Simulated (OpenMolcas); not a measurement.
# Rh⁴⁺ among point charges: CASSCF and CASPT2 levels and susceptibility, part 2 of 2

Aim: the splitting of the states of Rh⁴⁺ in the field of 6 point charges, its lowest levels with spin-orbit coupling and its magnetic susceptibility.

OpenMolcas 26.06; ANO-RCC-VTZP, DKH2, active space 5 electrons in 5 orbitals (4d), orbitals: per spin and parity. Surroundings: 6 point charges of -1 e arranged as a tetragonal octahedron (D4h), 2.04 Å from the ion, with the axial distance 2.122 Å. Earlier steps stand in the parts before.

## 7. CASPT2: IPEA 0.25, imaginary shift 0.1 (closed shells correlated: 4s 4p)

Input file a.inp:

```
>>> COPY JOB001 $Project.JobIph
&CASPT2
Multistate=1 1
Frozen=8 6
IPEA=0.25
Imaginary=0.1
MaxIter=60
WThr=0.0 0.3 0.05
PrWF=0.5
NoMix
>>> COPY JOB002 $Project.JobIph
&CASPT2
Multistate=24 1 2 3 4 5 6 7 8 9 10 11 12 13 14 15 16 17 18 19 20 21 22
23 24
NoMult
Frozen=8 6
IPEA=0.25
Imaginary=0.1
MaxIter=60
WThr=0.0 0.3 0.05
PrWF=0.5
NoMix
>>> COPY JOB003 $Project.JobIph
&CASPT2
Multistate=75 1 2 3 4 5 6 7 8 9 10 11 12 13 14 15 16 17 18 19 20 21 22
23 24 25 26 27 28 29 30 31 32 33 34 35 36 37 38 39 40 41 42 43 44 45 46
47 48 49 50 51 52 53 54 55 56 57 58 59 60 61 62 63 64 65 66 67 68 69 70
71 72 73 74 75
NoMult
Frozen=8 6
IPEA=0.25
Imaginary=0.1
MaxIter=60
WThr=0.0 0.3 0.05
PrWF=0.5
NoMix
```

Launch:

```bash
> OMP_NUM_THREADS=1 MOLCAS_MEM=1689 MOLCAS_PROJECT=a pymolcas a.inp > a.log
```

What it wrote:

```text
Orbital specifications:
      -----------------------

      Symmetry species                           1   2
                                                ag  au
      Frozen orbitals                            8   6
      Inactive orbitals                          1   3
      Active orbitals                            5   0
      Secondary orbitals                        22  23
      Deleted orbitals                           0   0
      Number of basis functions                 36  32
Type of calculation                        SS-CASPT2
      Fock operator                              state-specific
      IPEA shift                                 0.25
      Real shift                                 0.00
      Imaginary shift                            0.10
      The input orbitals will be transformed to quasi-canonical
Reference energy:       -4783.1309388011
      E2 (Non-variational):      -0.3639637441
      Shift correction:          -0.0000977681
      E2 (Variational):          -0.3640615123
      Total energy:           -4783.4950003134
      Residual norm:              0.0000001317
      Reference weight:           0.94737
      Contributions to the CASPT2 correlation energy
      Active & Virtual Only:         -0.0656126906
      One Inactive Excited:          -0.1903530876
      Two Inactive Excited:          -0.1079979659
::    CASPT2 Root  1     Total energy:  -4783.49500031
Orbital specifications:
      -----------------------

      Symmetry species                           1   2
                                                ag  au
      Frozen orbitals                            8   6
      Inactive orbitals                          1   3
      Active orbitals                            5   0
      Secondary orbitals                        22  23
      Deleted orbitals                           0   0
      Number of basis functions                 36  32
Type of calculation                        SS-CASPT2
      Fock operator                              state-specific
      IPEA shift                                 0.25
      Real shift                                 0.00
      Imaginary shift                            0.10
      The input orbitals will be transformed to quasi-canonical
Reference energy:       -4782.9972622058
      E2 (Non-variational):      -0.3774863905
      Shift correction:          -0.0001071917
      E2 (Variational):          -0.3775935821
      Total energy:           -4783.3748557879
      Residual norm:              0.0000000491
      Reference weight:           0.94483
      Contributions to the CASPT2 correlation energy
      Active & Virtual Only:         -0.0739979594
      One Inactive Excited:          -0.1942795777
      Two Inactive Excited:          -0.1092088533
Reference energy:       -4782.9965532506
      E2 (Non-variational):      -0.3779949831
      Shift correction:          -0.0001081040
      E2 (Variational):          -0.3781030871
      Total energy:           -4783.3746563377
      Residual norm:              0.0000000503
      Reference weight:           0.94463
      Contributions to the CASPT2 correlation energy
      Active & Virtual Only:         -0.0741280891
      One Inactive Excited:          -0.1948092402
      Two Inactive Excited:          -0.1090576538
::    CASPT2 Root  1     Total energy:  -4783.37485579
::    CASPT2 Root  2     Total energy:  -4783.37465634
::    CASPT2 Root  3     Total energy:  -4783.37465635
::    CASPT2 Root  4     Total energy:  -4783.37369919
::    CASPT2 Root  5     Total energy:  -4783.37369919
::    CASPT2 Root  6     Total energy:  -4783.37304225
::    CASPT2 Root  7     Total energy:  -4783.37224606
::    CASPT2 Root  8     Total energy:  -4783.37176784
::    CASPT2 Root  9     Total energy:  -4783.37123575
::    CASPT2 Root 10     Total energy:  -4783.34850902
::    CASPT2 Root 11     Total energy:  -4783.34850903
::    CASPT2 Root 12     Total energy:  -4783.34385360
::    CASPT2 Root 13     Total energy:  -4783.34801572
::    CASPT2 Root 14     Total energy:  -4783.34801572
::    CASPT2 Root 15     Total energy:  -4783.35020179
::    CASPT2 Root 16     Total energy:  -4783.34778191
::    CASPT2 Root 17     Total energy:  -4783.34893486
::    CASPT2 Root 18     Total energy:  -4783.29390152
::    CASPT2 Root 19     Total energy:  -4783.29390152
::    CASPT2 Root 20     Total energy:  -4783.29381337
::    CASPT2 Root 21     Total energy:  -4783.29357639
::    CASPT2 Root 22     Total energy:  -4783.29287198
::    CASPT2 Root 23     Total energy:  -4783.29004404
::    CASPT2 Root 24     Total energy:  -4783.29004403
Orbital specifications:
      -----------------------

      Symmetry species                           1   2
                                                ag  au
      Frozen orbitals                            8   6
      Inactive orbitals                          1   3
      Active orbitals                            5   0
      Secondary orbitals                        22  23
      Deleted orbitals                           0   0
      Number of basis functions                 36  32
Type of calculation                        SS-CASPT2
      Fock operator                              state-specific
      IPEA shift                                 0.25
      Real shift                                 0.00
      Imaginary shift                            0.10
      The input orbitals will be transformed to quasi-canonical
Reference energy:       -4782.9385253807
      E2 (Non-variational):      -0.3802285190
      Shift correction:          -0.0001065648
      E2 (Variational):          -0.3803350838
      Total energy:           -4783.3188604645
      Residual norm:              0.0000000224
      Reference weight:           0.94447
      Contributions to the CASPT2 correlation energy
      Active & Virtual Only:         -0.0720612138
      One Inactive Excited:          -0.2036932175
      Two Inactive Excited:          -0.1044740876
Reference energy:       -4782.9380846234
      E2 (Non-variational):      -0.3804864851
      Shift correction:          -0.0001067855
      E2 (Variational):          -0.3805932706
      Total energy:           -4783.3186778940
      Residual norm:              0.0000000222
      Reference weight:           0.94439
      Contributions to the CASPT2 correlation energy
      Active & Virtual Only:         -0.0719796955
      One Inactive Excited:          -0.2041670987
      Two Inactive Excited:          -0.1043396909
::    CASPT2 Root  1     Total energy:  -4783.31886046
::    CASPT2 Root  2     Total energy:  -4783.31867789
::    CASPT2 Root  3     Total energy:  -4783.31867790
::    CASPT2 Root  4     Total energy:  -4783.31731288
::    CASPT2 Root  5     Total energy:  -4783.31679240
::    CASPT2 Root  6     Total energy:  -4783.31652789
::    CASPT2 Root  7     Total energy:  -4783.31652789
::    CASPT2 Root  8     Total energy:  -4783.31791186
::    CASPT2 Root  9     Total energy:  -4783.31570672
::    CASPT2 Root 10     Total energy:  -4783.31570672
::    CASPT2 Root 11     Total energy:  -4783.31498771
::    CASPT2 Root 12     Total energy:  -4783.31463239
::    CASPT2 Root 13     Total energy:  -4783.31413953
::    CASPT2 Root 14     Total energy:  -4783.30386990
::    CASPT2 Root 15     Total energy:  -4783.30270912
::    CASPT2 Root 16     Total energy:  -4783.30270913
::    CASPT2 Root 17     Total energy:  -4783.29779826
::    CASPT2 Root 18     Total energy:  -4783.29761260
::    CASPT2 Root 19     Total energy:  -4783.29151305
::    CASPT2 Root 20     Total energy:  -4783.29151304
::    CASPT2 Root 21     Total energy:  -4783.29037401
::    CASPT2 Root 22     Total energy:  -4783.28578792
::    CASPT2 Root 23     Total energy:  -4783.28698983
::    CASPT2 Root 24     Total energy:  -4783.28698983
::    CASPT2 Root 25     Total energy:  -4783.28451838
::    CASPT2 Root 26     Total energy:  -4783.27764976
::    CASPT2 Root 27     Total energy:  -4783.27764975
::    CASPT2 Root 28     Total energy:  -4783.27862001
::    CASPT2 Root 29     Total energy:  -4783.27548973
::    CASPT2 Root 30     Total energy:  -4783.27678958
```

This run took 14 s in all on 1 thread of Intel Xeon Platinum 8488C (Sapphire Rapids), shared host.

SS-CASPT2: lowest energy less the reference's lowest, -0.3641 hartree; reference weights 0.934 to 0.947.

States without spin-orbit coupling:

| state | degeneracy | E (cm-1) | free-ion L (%) |
| --- | --- | --- | --- |
| 6A1 | 1 | 0 | S (100) |
| 4A2 | 1 | 26369 | G (85) |
| 4E | 2 | 26412 | G (86) |
| 4E | 2 | 26623 | G (99) |
| 4B2 | 1 | 26767 | G (100) |
| 4B1 | 1 | 26941 | G (100) |
| 4A1 | 1 | 27046 | G (100) |
| 4A1 | 1 | 27163 | G (100) |
| 4B2 | 1 | 31780 | D (99) |
| 4B1 | 1 | 32058 | D (100) |
| 4E | 2 | 32151 | P (63) |
| 4E | 2 | 32259 | D (71) |
| 4A1 | 1 | 32311 | D (100) |
| 4A2 | 1 | 33173 | P (85) |
| 2B2 | 1 | 38658 | I (83) |
| 2E | 2 | 38698 | I (84) |
| 2B2 | 1 | 38866 | I (94) |
| 2B1 | 1 | 38998 | I (90) |
| 2A2 | 1 | 39112 | I (92) |
| 2E | 2 | 39170 | I (93) |
| 2E | 2 | 39350 | I (95) |
| 2B1 | 1 | 39508 | I (98) |
| 2A1 | 1 | 39586 | I (98) |
| 2A1 | 1 | 39694 | I (100) |

With spin-orbit coupling:

```csv
E (cm-1),Degeneracy,Label,2S+1,g
0,2,E3/2,6,0.19 0.19 9.98
2,2,E3/2,6,0.19 0.19 5.99
4,2,E1/2,6,2.00 5.99 5.99
25720,2,E3/2,4,2.13 2.13 2.13
26100,2,E1/2,4,3.18 3.18 3.56
26190,2,E3/2,4,1.30 1.30 2.42
26220,2,E1/2,4,0.11 0.11 0.21
26270,2,E3/2,4,3.05 3.05 3.32
26300,2,E3/2,4,0.87 0.87 3.74
26510,2,E3/2,4,1.63 4.30 4.30
26530,2,E1/2,4,0.43 0.58 0.58
26590,2,E1/2,4,1.10 1.10 3.40
26820,2,E1/2,4,2.59 5.34 5.34
26870,2,E1/2,4,0.68 4.03 4.03
26880,2,E3/2,4,3.56 4.51 4.51
26900,2,E3/2,4,1.01 3.23 3.23
26950,2,E1/2,4,2.01 2.01 5.01
26990,2,E3/2,4,0.44 0.44 7.24
27090,2,E1/2,4,0.81 0.81 0.81
27210,2,E1/2,4,3.33 3.58 3.58
27210,2,E3/2,4,0.40 0.40 5.32
29780,2,E3/2,4,3.28 3.28 3.99
30020,2,E1/2,4,0.62 3.49 3.49
30180,2,E3/2,4,0.19 3.28 3.28
```

Powder χT (cm³ K/mol): 4.11 at 2 K, 4.32 at 5 K, 4.35 at 10 K, 4.36 at 20 K, 4.37 at 50 K, 4.37 at 100 K, 4.37 at 150 K, 4.37 at 200 K, 4.37 at 250 K, 4.37 at 300 K.

## 8. The methods side by side

A. CASSCF
B. SS-CASPT2, IPEA 0.25, imaginary shift 0.1 (closed shells correlated: 4s 4p)

| method | ground state | first gap with spin-orbit (cm-1) | χT at 300 K |
| --- | --- | --- | --- |
| A | 6A1 | 0.5 | 4.37 |
| B | 6A1 | 2.4 | 4.37 |

## 9. Outcome

This closing draws on all 2 parts.

| quantity | value |
| --- | --- |
| method | SS-CASPT2, IPEA 0.25, imaginary shift 0.1 (closed shells correlated: 4s 4p) |
| spin-free ground state | 6A1, 1-fold in its orbital part |
| lowest level | 2-fold E3/2, g = 0.19, 0.19, 9.98 |
| next level | 2.4 cm⁻¹ |
| χT at 300 K | 4.37 cm³ K/mol |
| effective moment at 300 K | 5.91 μB |

Cost by method:

| method | time of its own steps | time with the reference |
| --- | --- | --- |
| A. CASSCF | 28 s | 28 s |
| B. SS-CASPT2, IPEA 0.25, imaginary shift 0.1, +4s 4p | 14 s | 42 s |

Times are of one thread on a shared host.

What this shows: The spin-free ground state (6A1) comes to 100 % from free-ion S terms and keeps the highest spin of the shell. χT at 300 K is 4.37, against 4.39 cm³ K/mol for the spin alone, as a half-filled shell (L = 0) has no orbital moment. An active space of the d shell alone favours high spin; real ions in strong fields can be low spin. The field of point charges can differ much from that of real complexes. With metal d orbitals alone active, the gaps between spin states are rough; where two lie within a few thousand cm-1, their order is open. This is an electrostatic model: the charges have no orbitals.
